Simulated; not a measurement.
**SiO2: interstitial F**

Aim: put interstitial F into a supercell of SiO2 (I-42d host), relax it, and see where its spin, its levels and any extra charge sit.

Program: an electronic-structure code. Level of theory: DFT PBE, scalar-relativistic, plane waves, PAW. These are calculated values, not measurements.

## (1) Starting point

The structure is tetragonal, space group I-42d (No. 122). The conventional cell has a = 4.748 Å, b = 4.748 Å, c = 7.488 Å, α = 90.00°, β = 90.00°, γ = 90.00°. Si (site symmetry -4) has 4 O at 1.62 Å in its first shell of neighbours. Around O (site symmetry 2) lie 2 Si at 1.62 Å.

As a file:

```
CELL_PARAMETERS angstrom
9.49620 0.00000 0.00000
0.00000 9.49620 0.00000
-4.74810 -4.74810 7.48800
ATOMIC_POSITIONS crystal
Si 0.00000 0.00000 0.00000
Si 0.00000 0.00000 0.50000
Si 0.50000 0.00000 0.50000
Si 0.50000 0.00000 0.00000
Si 0.00000 0.50000 0.50000
Si 0.00000 0.50000 0.00000
Si 0.50000 0.50000 0.00000
Si 0.50000 0.50000 0.50000
Si 0.12500 0.37500 0.25000
Si 0.12500 0.37500 0.75000
Si 0.62500 0.37500 0.75000
Si 0.62500 0.37500 0.25000
Si 0.12500 0.87500 0.75000
Si 0.12500 0.87500 0.25000
Si 0.62500 0.87500 0.25000
Si 0.62500 0.87500 0.75000
O 0.31250 0.49919 0.37500
O 0.31250 0.49919 0.87500
O 0.81250 0.49919 0.87500
O 0.81250 0.49919 0.37500
O 0.31250 0.99919 0.87500
O 0.31250 0.99919 0.37500
O 0.81250 0.99919 0.37500
O 0.81250 0.99919 0.87500
O 0.12419 0.18750 0.12500
O 0.12419 0.18750 0.62500
O 0.62419 0.18750 0.62500
O 0.62419 0.18750 0.12500
O 0.12419 0.68750 0.62500
O 0.12419 0.68750 0.12500
O 0.62419 0.68750 0.12500
O 0.62419 0.68750 0.62500
O 0.06250 0.37581 0.37500
O 0.06250 0.37581 0.87500
O 0.56250 0.37581 0.87500
O 0.56250 0.37581 0.37500
O 0.06250 0.87581 0.87500
O 0.06250 0.87581 0.37500
O 0.56250 0.87581 0.37500
O 0.56250 0.87581 0.87500
O 0.00081 0.43750 0.12500
O 0.00081 0.43750 0.62500
O 0.50081 0.43750 0.62500
O 0.50081 0.43750 0.12500
O 0.00081 0.93750 0.62500
O 0.00081 0.93750 0.12500
O 0.50081 0.93750 0.12500
O 0.50081 0.93750 0.62500
```

The runs take a perfect supercell of 48 atoms; the defect goes to fractional position (0.250, 0.333, 0.917).

## (2) The perfect supercell

File input.yaml:

```yaml
crystal:
  lattice:
    - [9.4962, 0.0, 0.0]
    - [0.0, 9.4962, 0.0]
    - [-4.7481, -4.7481, 7.488]
  atoms:
    - { symbol: Si, position: [0.0, 0.0, 0.0] }
    - { symbol: Si, position: [0.0, 0.0, 0.5] }
    - { symbol: Si, position: [0.5, 0.0, 0.5] }
    - { symbol: Si, position: [0.5, 0.0, 0.0] }
    - { symbol: Si, position: [0.0, 0.5, 0.5] }
    - { symbol: Si, position: [0.0, 0.5, 0.0] }
    - { symbol: Si, position: [0.5, 0.5, 0.0] }
    - { symbol: Si, position: [0.5, 0.5, 0.5] }
    - { symbol: Si, position: [0.125, 0.375, 0.25] }
    - { symbol: Si, position: [0.125, 0.375, 0.75] }
    - { symbol: Si, position: [0.625, 0.375, 0.75] }
    - { symbol: Si, position: [0.625, 0.375, 0.25] }
    - { symbol: Si, position: [0.125, 0.875, 0.75] }
    - { symbol: Si, position: [0.125, 0.875, 0.25] }
    - { symbol: Si, position: [0.625, 0.875, 0.25] }
    - { symbol: Si, position: [0.625, 0.875, 0.75] }
    - { symbol: O, position: [0.3125, 0.49919, 0.375] }
    - { symbol: O, position: [0.3125, 0.49919, 0.875] }
    - { symbol: O, position: [0.8125, 0.49919, 0.875] }
    - { symbol: O, position: [0.8125, 0.49919, 0.375] }
    - { symbol: O, position: [0.3125, 0.99919, 0.875] }
    - { symbol: O, position: [0.3125, 0.99919, 0.375] }
    - { symbol: O, position: [0.8125, 0.99919, 0.375] }
    - { symbol: O, position: [0.8125, 0.99919, 0.875] }
    - { symbol: O, position: [0.12419, 0.1875, 0.125] }
    - { symbol: O, position: [0.12419, 0.1875, 0.625] }
    - { symbol: O, position: [0.62419, 0.1875, 0.625] }
    - { symbol: O, position: [0.62419, 0.1875, 0.125] }
    - { symbol: O, position: [0.12419, 0.6875, 0.625] }
    - { symbol: O, position: [0.12419, 0.6875, 0.125] }
    - { symbol: O, position: [0.62419, 0.6875, 0.125] }
    - { symbol: O, position: [0.62419, 0.6875, 0.625] }
    - { symbol: O, position: [0.0625, 0.37581, 0.375] }
    - { symbol: O, position: [0.0625, 0.37581, 0.875] }
    - { symbol: O, position: [0.5625, 0.37581, 0.875] }
    - { symbol: O, position: [0.5625, 0.37581, 0.375] }
    - { symbol: O, position: [0.0625, 0.87581, 0.875] }
    - { symbol: O, position: [0.0625, 0.87581, 0.375] }
    - { symbol: O, position: [0.5625, 0.87581, 0.375] }
    - { symbol: O, position: [0.5625, 0.87581, 0.875] }
    - { symbol: O, position: [0.00081, 0.4375, 0.125] }
    - { symbol: O, position: [0.00081, 0.4375, 0.625] }
    - { symbol: O, position: [0.50081, 0.4375, 0.625] }
    - { symbol: O, position: [0.50081, 0.4375, 0.125] }
    - { symbol: O, position: [0.00081, 0.9375, 0.625] }
    - { symbol: O, position: [0.00081, 0.9375, 0.125] }
    - { symbol: O, position: [0.50081, 0.9375, 0.125] }
    - { symbol: O, position: [0.50081, 0.9375, 0.625] }
basis:
  ecutwfc: 420
  fft_grid_basis: typed
kpoints:
  mp_grid: { grid: [2, 2, 2] }
hamiltonian:
  xc: pbe
  pseudopotentials: { kind: paw }
scf:
  occupations: { method: gaussian, width: 0.05 }
output:
  forces: true
  stress: false
  eigenvalues: true
  bader: false
  write_density: true
  volumetric_format: npy
```

Started as:

```console
dft run input.yaml --threads 4 --pin off --max-ram 10240MiB --backend cpu --events-out ev --progress --plain --runs-dir out
```

The program printed, shortened:

```text
Warning: RAYON_NUM_THREADS=4 ignored (pool sized by the plan → 4); use --threads N
[...]
Pseudopotentials: kind: paw
Pseudopotential: Si, paw, valence charge 4, recommended cutoff 420 eV (normal), Si.paw
Pseudopotential: O, paw, valence charge 6, recommended cutoff 420 eV (normal), O.paw
Functional definition: PBE
[...]
Crystal: 48 atoms, lattice volume = 675.251 Å³
Basis set: ecut = 420 eV, 13185 PW (Γ), exchange–correlation on 128×128×144 points (8 copies of the dense FFT grid, shifted against one another)
Bands: 176, of which v1, the nominal top of the filled ones, is band 128 counted from 1 (127 counted from 0)
Symmetry: 64 space group operations
Space group: I-42d (ITA 122), of the structure as read, at distance tolerance 8.8e-5 Å
[...]
SCF iter   6: F=-28384.994834 eV  HF=-28384.994834 eV  |F-HF|=9.46e-9  |Δ(HF+E_count)|=   1.01e-7  Δρ=2.79e-6  dr2=3.40e-8  ethr=3.74e-11  ⟨swp⟩=9.8  Hψ=2659  notcnv=0
[...]
SCF converged after 6 iterations
Free energy (F): -28384.994834 eV
[...]
E sigma→0 (E₀):  -28384.994834 eV
Fermi energy:    4.190209 eV
[...]
--- Forces (eV/Å), atoms counted from 1 ---
  atom   1  Si    -0.00000000     0.00000000     0.00000000
  atom   2  Si    -0.00000000     0.00000000     0.00000000
  atom   3  Si    -0.00000000     0.00000000     0.00000000
  atom   4  Si    -0.00000000     0.00000000    -0.00000000
  atom   5  Si    -0.00000000     0.00000000    -0.00000000
  atom   6  Si    -0.00000000     0.00000000    -0.00000000
  atom   7  Si    -0.00000000     0.00000000    -0.00000000
  atom   8  Si    -0.00000000     0.00000000    -0.00000000
[...]
--- Band table (eV) ---
[...]
```

Run time: 2.7 s. Hardware: 4 threads of AMD EPYC 9R45 (Zen 5), shared host; peak memory 2.4 GiB.

[end of part 1 of 4]
